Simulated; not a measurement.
**WC: a test of stability by relaxation and further scans**

The task, for WC: break the symmetry and see whether a relaxation comes back.

Method: DFT PBEsol, scalar-relativistic, plane waves, PAW.

2 further runs of the same task are left out: 2 set aside as unsound or not needed.

**1. Starting point**

The structure is cubic, space group Fm-3m (No. 225). The conventional cell has a = 4.345 Å, b = 4.345 Å, c = 4.345 Å, α = 90.00°, β = 90.00°, γ = 90.00°. Around W (site symmetry m-3m) lie 6 C at 2.17 Å. C (site symmetry m-3m) is surrounded by 6 W at 2.17 Å.

Coordinates:

```
CELL_PARAMETERS angstrom
0.00000 2.17269 2.17269
2.17269 0.00000 2.17269
2.17269 2.17269 0.00000
ATOMIC_POSITIONS crystal
W 0.00000 0.00000 0.00000
C 0.50000 0.50000 0.50000
```

It goes back to an entry of the Materials Project, which need not be the stable form.

This cell was relaxed beforehand with the same method: volume 10.26 Å³/atom, gap on the mesh none (metal).

**2. Zero of the scan**

The input, input.yaml:

```yaml
crystal:
  lattice:
    - [0.0, 2.1726853746, 2.1726853746]
    - [2.1726853746, 0.0, 2.1726853746]
    - [2.1726853746, 2.1726853746, 0.0]
  atoms:
    - { symbol: W, position: [0.0, 0.0, 0.0] }
    - { symbol: C, position: [0.5, 0.5, 0.5] }
basis:
  ecutwfc: 420
kpoints:
  mp_grid: { grid: [14, 14, 14] }
hamiltonian:
  xc: pbesol
scf:
  occupations: { method: gaussian, width: 0.15 }
output:
  forces: true
  stress: true
  eigenvalues: true
  write_density: true
  write_potential: true
  elf: true
  volumetric_format: npy
```

The run is started by

```sh
> dft run input.yaml --threads 1 --pin off --max-ram 2560MiB --backend cpu --events-out ev --progress --plain --runs-dir out
```

Output, shortened:

```text
Warning: RAYON_NUM_THREADS=1 ignored (pool sized by the plan → 1); use --threads N
[...]
Pseudopotentials: kind: paw
Pseudopotential: W, paw, valence charge 14, recommended cutoff 420 eV (normal), W.paw
Pseudopotential: C, paw, valence charge 4, recommended cutoff 420 eV (normal), C.paw
Functional definition: PBEsol
[...]
Crystal: 2 atoms, lattice volume = 20.513 Å³
Basis set: ecut = 420 eV, 411 PW (Γ), exchange–correlation on 48×48×48 points (8 copies of the dense FFT grid, shifted against one another)
Bands: 13, of which v1, the nominal top of the filled ones, is band 9 counted from 1 (8 counted from 0)
Symmetry: 48 space group operations
Space group: Fm-3m (ITA 225), of the structure as read, at distance tolerance 2.7e-5 Å
k-points: 104 of 2744
[...]
SCF iter   1: F=—  HF=-10502.830819 eV  |F-HF|=—  |Δ(HF+E_count)|=         —  Δρ=6.80e-3  dr2=8.10e-3  ethr=1.77e-3  ⟨swp⟩=5.0  Hψ=14732  notcnv=0  defer=63
[...]
SCF iter   6: F=-10502.829114 eV  HF=-10502.829114 eV  |F-HF|=7.82e-11  |Δ(HF+E_count)|=   1.57e-8  Δρ=1.75e-6  dr2=2.03e-10  ethr=2.31e-10  ⟨swp⟩=9.5  Hψ=10300  notcnv=0
[...]
SCF converged after 6 iterations
Free energy (F): -10502.829114 eV
[...]
E sigma→0 (E₀):  -10502.822626 eV
Entropy (-TS):   -0.012975 eV (-6.488 meV/atom)
Fermi energy:    22.274697 eV
[...]
--- Forces (eV/Å), atoms counted from 1 ---
  atom   1  W     -0.00000000     0.00000000    -0.00000000
  atom   2  C      0.00000000     0.00000000    -0.00000000
[...]
--- Stress (GPa, compression-positive) ---
        0.061538       0.000000       0.000000
        0.000000       0.061538      -0.000000
        0.000000      -0.000000       0.061538
  P = ⅓ Tr σ = 0.0615 GPa (0.615 kbar)
--- Band table (eV; the first three rows and the last of 104) ---
  k-point 0: bands = ["-53.0024", "-17.0268", "-17.0268", "-17.0268", "6.2825", "19.4271", "19.4271", "19.4271", "21.2272", "21.2272", "21.2272", "21.2963", "21.2963", "29.0752", "31.8877", "45.9365", "45.9365"]
[...]
```

Wall time 3.1 s (1 thread of Arm Neoverse V2, shared host); peak memory 0.31 GiB.

Axes a, b and c in the maps are those of this run's conventional cell (a, b, c = 4.345, 4.345, 4.345 Å).

Density in a lattice plane of the grid's cell (edges 4.35 and 4.35 Å, at 0.000 of the third edge), which holds W and C.

Values in e/Å³, 12 rows by 12 columns:
```
5.19 4.52 1.72 0.58 0.77 1.37 1.66 1.37 0.77 0.58 1.73 4.52
2.48 1.72 0.67 0.38 0.48 0.77 0.97 0.77 0.48 0.38 0.67 1.73
0.73 0.58 0.38 0.30 0.38 0.58 0.73 0.58 0.38 0.30 0.38 0.58
0.97 0.77 0.48 0.38 0.67 1.72 2.48 1.73 0.67 0.38 0.48 0.77
1.66 1.37 0.77 0.58 1.72 4.52 5.19 4.52 1.73 0.58 0.77 1.37
1.70 1.66 0.97 0.73 2.48 5.19 3.53 5.19 2.48 0.73 0.97 1.66
1.66 1.37 0.77 0.58 1.73 4.52 5.19 4.52 1.72 0.58 0.77 1.37
0.97 0.77 0.48 0.38 0.67 1.73 2.48 1.72 0.67 0.38 0.48 0.77
0.73 0.58 0.38 0.30 0.38 0.58 0.73 0.58 0.38 0.30 0.38 0.58
2.48 1.73 0.67 0.38 0.48 0.77 0.97 0.77 0.48 0.38 0.67 1.72
5.19 4.52 1.73 0.58 0.77 1.37 1.66 1.37 0.77 0.58 1.72 4.52
3.53 5.19 2.48 0.73 0.97 1.66 1.70 1.66 0.97 0.73 2.48 5.19
```
Columns run along the first of these edges and rows up along the second, over one cell in 12 and 12 even steps from the bottom left corner. Atoms in the plane (fractional): W at (0.00, 0.00), W at (0.50, 0.50), C at (0.00, 0.50), C at (0.50, 0.00).

ELF in the same plane.

Ten even steps from '0' (0.00) to '9' (0.74):
```
248974469973137996447974
789853369998789996335898
887532368999999986323578
544323356677777665332344
443334443334443334443334
777665332344544323356677
999986323578887532368999
789996335898789853369998
137996447984247974469973
015997447861016874479951
137996447974248974469973
789996335898789853369998
999986323578887532368999
777665332344544323356677
443334443334443334443334
544323356677777665332344
887532368999999986323578
789853369998789996335898
247974469973137996447984
016874479951015997447861
```
Columns run along the first of these edges and rows up along the second, over one cell in 24 and 20 even steps from the bottom left corner. Atoms in the plane (fractional): W at (0.00, 0.00), W at (0.50, 0.50), C at (0.00, 0.50), C at (0.50, 0.00).

Both are smooth fields of the valence electrons: close to the nuclei they are not physical.

Outside the cores ELF peaks at 0.76 in the shell around C, 0.7 Å from C.

Reference values: F = -10502.8291 eV; pressure 0.06 GPa; largest force 0.000 eV/Å; gap on the mesh none (metal).

**3. The disturbance**

All atoms moved at random, sigma 0.02 Å a component. Displacements in the unstrained cell, with the mean shift removed:

| atom | ux (Å) | uy (Å) | uz (Å) |
| --- | --- | --- | --- |
| W1 | 0.011 | 0.000 | 0.011 |
| C2 | -0.011 | 0.000 | -0.011 |

**4. The disturbed cell, one point**

The input, input.yaml:

```yaml
crystal:
  lattice:
    - [0.0, 2.1726853746, 2.1726853746]
    - [2.1726853746, 0.0, 2.1726853746]
    - [2.1726853746, 2.1726853746, 0.0]
  atoms:
    - { symbol: W, position: [-0.0001060063, 0.0050420338, 0.0001538328] }
    - { symbol: C, position: [0.5001060063, 0.4949579662, 0.4998461672] }
basis:
  ecutwfc: 420
kpoints:
  mp_grid: { grid: [14, 14, 14] }
hamiltonian:
  xc: pbesol
scf:
  occupations: { method: gaussian, width: 0.15 }
output:
  forces: true
  stress: true
  eigenvalues: true
```

The run is started by

```sh
> dft run input.yaml --threads 1 --pin off --max-ram 2560MiB --backend cpu --events-out ev --progress --plain --runs-dir out
```

Output, shortened:

```text
Warning: RAYON_NUM_THREADS=1 ignored (pool sized by the plan → 1); use --threads N
[...]
[... 4 set-up lines as earlier in the session ...]
[...]
Crystal: 2 atoms, lattice volume = 20.513 Å³
Basis set: ecut = 420 eV, 411 PW (Γ), exchange–correlation on 48×48×48 points (8 copies of the dense FFT grid, shifted against one another)
Bands: 13, of which v1, the nominal top of the filled ones, is band 9 counted from 1 (8 counted from 0)
Symmetry: 1 space group operations
Space group: P1 (ITA 1), of the structure as read, at distance tolerance 2.7e-5 Å
k-points: 1376 of 2744 (time reversal used)
[...]
SCF iter   1: F=—  HF=-10502.827238 eV  |F-HF|=—  |Δ(HF+E_count)|=         —  Δρ=6.84e-3  dr2=8.16e-3  ethr=1.77e-3  ⟨swp⟩=5.0  Hψ=192510  notcnv=0  defer=885
[...]
SCF iter   6: F=-10502.825500 eV  HF=-10502.825500 eV  |F-HF|=1.70e-9  |Δ(HF+E_count)|=   2.03e-8  Δρ=5.50e-6  dr2=2.97e-9  ethr=3.01e-10  ⟨swp⟩=6.2  Hψ=97506  notcnv=0
[...]
SCF converged after 6 iterations
Free energy (F): -10502.825500 eV
[...]
E sigma→0 (E₀):  -10502.819005 eV
Entropy (-TS):   -0.012989 eV (-6.494 meV/atom)
Fermi energy:    22.271699 eV
[...]
--- Forces (eV/Å), atoms counted from 1 ---
  atom   1  W     -0.16981906    -0.00154890    -0.16119438
  atom   2  C      0.16980452     0.00154900     0.16118079
[...]
--- Stress (GPa, compression-positive) ---
        0.341897      -0.000700      -0.072038
       -0.000700       0.023197      -0.000666
       -0.072038      -0.000666       0.310893
  P = ⅓ Tr σ = 0.2253 GPa (2.253 kbar)
--- Band table (eV; the first three rows and the last of 1376) ---
  k-point 0: bands = ["-53.0016", "-17.0267", "-17.0266", "-17.0262", "6.2831", "19.3980", "19.3995", "19.4266", "20.9730", "21.1138", "21.2597", "21.4468", "21.5566", "29.0709", "31.8843", "45.9236", "45.9242"]
[...]
```

It took 48 s on 1 thread of Arm Neoverse V2, shared host; peak memory 0.8 GiB.

**5. Relaxation of the disturbed structure**

input.yaml, as its differences from that of step 4:

```diff
@@ -20 +20,5 @@
   eigenvalues: true
+relax:
+  adjacent_minimum: "off"
+  f_tol: 0.01
+  max_steps: 80
```

The run is started by

```sh
> dft run input.yaml --threads 1 --pin off --max-ram 2560MiB --backend cpu --events-out ev --progress --plain --runs-dir out
```

Output, shortened:

```text
Warning: output.stress: scf.convergence.dr2_threshold = 1e-7 eV (the SCF's general default) is looser than the 2e-10 eV advised for a printed stress (1e-10 eV for each atom of the cell: 2). What an SCF threshold leaves in a stress goes as its square root, and in the free energy as the [...]
Warning: RAYON_NUM_THREADS=1 ignored (pool sized by the plan → 1); use --threads N
[...]
[... 4 set-up lines as earlier in the session ...]
[...]
Crystal: 2 atoms, lattice volume = 20.513 Å³
Basis set: ecut = 420 eV, 411 PW (Γ), exchange–correlation on 48×48×48 points (8 copies of the dense FFT grid, shifted against one another)
Bands: 13, of which v1, the nominal top of the filled ones, is band 9 counted from 1 (8 counted from 0)
[... 2 set-up lines as earlier in the session ...]
[...]
SCF converged after 6 iterations
Free energy (F): -10502.829114 eV
[...]
E sigma→0 (E₀):  -10502.822626 eV
Entropy (-TS):   -0.012975 eV (-6.488 meV/atom)
Fermi energy:    22.274697 eV
[...]
--- Forces (eV/Å), atoms counted from 1 ---
  atom   1  W     -0.00079469    -0.00000764    -0.00075661
  atom   2  C      0.00079470     0.00000764     0.00075661
[...]
--- Stress (GPa, compression-positive) ---
        0.061518      -0.000000      -0.000002
       -0.000000       0.061511      -0.000000
       -0.000002      -0.000000       0.061518
  P = ⅓ Tr σ = 0.0615 GPa (0.615 kbar)
--- Band table (eV; the first three rows and the last of 1376) ---
  k-point 0: bands = ["-53.0024", "-17.0268", "-17.0268", "-17.0268", "6.2825", "19.4271", "19.4271", "19.4271", "21.2272", "21.2272", "21.2272", "21.2963", "21.2963", "29.0752", "31.8876", "45.9365", "45.9365"]
[...]
--- Relaxed structure (4 steps of the walk, 4 accepted, 0 SCFs on fresh bases) ---
  F+E_penalty+E_count = -10502.82911402 eV   max|allowed force component| = 7.947e-4 eV/Å
  atoms:
    - { symbol: W, position: [-4.74502513587898e-7, 2.4058463772224636e-5, 7.126262695574646e-7] }
    - { symbol: C, position: [0.5000004745025137, 0.4999759415362277, 0.49999928737373045] }
```

It took 3.1 min on 1 thread of Arm Neoverse V2, shared host; peak memory 0.85 GiB.

The steps of the relaxation:

```csv
step,E - E(step 1) (eV/cell),largest force component (eV/Å)
1,0.0000,0.1698
2,-0.0019,0.1164
3,-0.0036,0.0008
4,-0.0036,0.0008
```

Step 1 is the start.

**6. Zero of the scan**

The input, input.yaml:

```yaml
crystal:
  lattice:
    - [0.0, -2.1726853746, -2.1726853746]
    - [0.0, 2.1726853746, -2.1726853746]
    - [4.3453707493, 0.0, 0.0]
  atoms:
    - { symbol: W, position: [0.5, 0.5, 0.5] }
    - { symbol: W, position: [0.0, 0.0, 0.0] }
    - { symbol: C, position: [0.5, 0.5, 0.0] }
    - { symbol: C, position: [0.0, 0.0, 0.5] }
basis:
  ecutwfc: 420
kpoints:
  mp_grid: { grid: [12, 12, 8] }
hamiltonian:
  xc: pbesol
scf:
  occupations: { method: gaussian, width: 0.15 }
output:
  forces: true
  stress: true
  eigenvalues: true
  write_density: true
  write_potential: true
  elf: true
  volumetric_format: npy
```

The run is started by

```sh
> dft run input.yaml --threads 1 --pin off --max-ram 2560MiB --backend cpu --events-out ev --progress --plain --runs-dir out
```

Output, shortened:

```text
Warning: RAYON_NUM_THREADS=1 ignored (pool sized by the plan → 1); use --threads N
[...]
[... 4 set-up lines as earlier in the session ...]
[...]
Crystal: 4 atoms, lattice volume = 41.025 Å³
Basis set: ecut = 420 eV, 799 PW (Γ), exchange–correlation on 48×48×60 points (8 copies of the dense FFT grid, shifted against one another)
Bands: 22, of which v1, the nominal top of the filled ones, is band 18 counted from 1 (17 counted from 0)
Symmetry: 32 space group operations
Space group: Fm-3m (ITA 225), of the structure as read, at distance tolerance 3.4e-5 Å
k-points: 140 of 1152
[...]
SCF iter   1: F=—  HF=-21005.675264 eV  |F-HF|=—  |Δ(HF+E_count)|=         —  Δρ=7.23e-3  dr2=1.92e-2  ethr=1.77e-3  ⟨swp⟩=5.0  Hψ=30145  notcnv=0
[...]
SCF iter   6: F=-21005.671267 eV  HF=-21005.671267 eV  |F-HF|=9.82e-11  |Δ(HF+E_count)|=   1.61e-9  Δρ=1.15e-6  dr2=3.59e-10  ethr=3.03e-11  ⟨swp⟩=9.5  Hψ=21383  notcnv=0
[...]
SCF converged after 6 iterations
Free energy (F): -21005.671267 eV
[...]
E sigma→0 (E₀):  -21005.662879 eV
Entropy (-TS):   -0.016778 eV (-4.194 meV/atom)
Fermi energy:    22.291699 eV
[...]
--- Forces (eV/Å), atoms counted from 1 ---
  atom   1  W     -0.00000000     0.00000000    -0.00000000
  atom   2  W      0.00000000     0.00000000    -0.00000000
  atom   3  C      0.00000000    -0.00000000     0.00000000
  atom   4  C     -0.00000000     0.00000000     0.00000000
[...]
--- Stress (GPa, compression-positive) ---
       -1.128985      -0.000000       0.000000
       -0.000000       0.507734      -0.000000
        0.000000      -0.000000       0.507734
  P = ⅓ Tr σ = -0.0378 GPa (-0.378 kbar)
--- Band table (eV; the first three rows and the last of 140) ---
[... band rows left out ...]
[...]
```

It took 10 s on 1 thread of Arm Neoverse V2, shared host; peak memory 0.39 GiB.

The maps below are laid out on this run's own conventional cell (a, b, c = 4.345, 4.345, 4.345 Å).

Density in a lattice plane of the grid's cell (edges 4.35 and 4.35 Å, at 0.000 of the third edge), which holds W and C.

Values in e/Å³, 12 rows by 12 columns:
```
5.18 4.51 1.72 0.58 0.77 1.37 1.65 1.37 0.77 0.58 1.72 4.51
2.48 1.72 0.67 0.38 0.48 0.77 0.97 0.77 0.48 0.38 0.67 1.72
0.73 0.58 0.38 0.30 0.38 0.58 0.73 0.58 0.38 0.30 0.38 0.58
0.97 0.77 0.48 0.38 0.67 1.72 2.48 1.72 0.67 0.38 0.48 0.77
1.65 1.37 0.77 0.58 1.72 4.51 5.18 4.51 1.72 0.58 0.77 1.37
1.70 1.66 0.97 0.73 2.48 5.20 3.53 5.20 2.48 0.73 0.97 1.66
1.65 1.37 0.77 0.58 1.72 4.51 5.18 4.51 1.72 0.58 0.77 1.37
0.97 0.77 0.48 0.38 0.67 1.72 2.48 1.72 0.67 0.38 0.48 0.77
0.73 0.58 0.38 0.30 0.38 0.58 0.73 0.58 0.38 0.30 0.38 0.58
2.48 1.72 0.67 0.38 0.48 0.77 0.97 0.77 0.48 0.38 0.67 1.72
5.18 4.51 1.72 0.58 0.77 1.37 1.65 1.37 0.77 0.58 1.72 4.51
3.53 5.20 2.48 0.73 0.97 1.66 1.70 1.66 0.97 0.73 2.48 5.20
```
Columns run along the first of these edges and rows up along the second, over one cell in 12 and 12 even steps from the bottom left corner. Atoms in the plane (fractional): W at (0.50, 0.50), W at (0.00, 0.00), C at (0.00, 0.50), C at (0.50, 0.00).

ELF in the same plane.

Ten even steps from '0' (0.00) to '9' (0.75):
```
248974469973137996447984
789853369998789996335898
887532368999999986323578
544323356677777665332344
443334443334443334443334
777665332344544323356677
999986323578887532368999
789996335898789853369998
137996447984248974469973
015996447861016874469951
137996447984248974469973
789996335898789853369998
999986323578887532368999
777665332344544323356677
443334443334443334443334
544323356677777665332344
887532368999999986323578
789853369998789996335898
248974469973137996447984
016874469951015996447861
```
Columns run along the first of these edges and rows up along the second, over one cell in 24 and 20 even steps from the bottom left corner. Atoms in the plane (fractional): W at (0.50, 0.50), W at (0.00, 0.00), C at (0.00, 0.50), C at (0.50, 0.00).

Both are smooth fields of the valence electrons: close to the nuclei they are not physical.

Maxima of ELF outside the ion cores: 0.76 in the shell around C, 0.7 Å from C.

The cell is repeated 2 times, 4 atoms in all. The reference gives a free energy of -21005.6713 eV, pressure -0.04 GPa, largest force 0.000 eV/Å and gap on the mesh none (metal).

**7. Breaking the symmetry**

A zone-boundary wave of random shape, sigma 0.1 Å. Displacements in the unstrained cell, with the mean shift removed:

| atom | ux (Å) | uy (Å) | uz (Å) |
| --- | --- | --- | --- |
| W1 | -0.059 | 0.101 | 0.245 |
| W2 | 0.059 | -0.101 | -0.245 |
| C3 | -0.031 | 0.001 | -0.184 |
| C4 | 0.031 | -0.001 | 0.184 |

(Continued in part 2 of 2.)
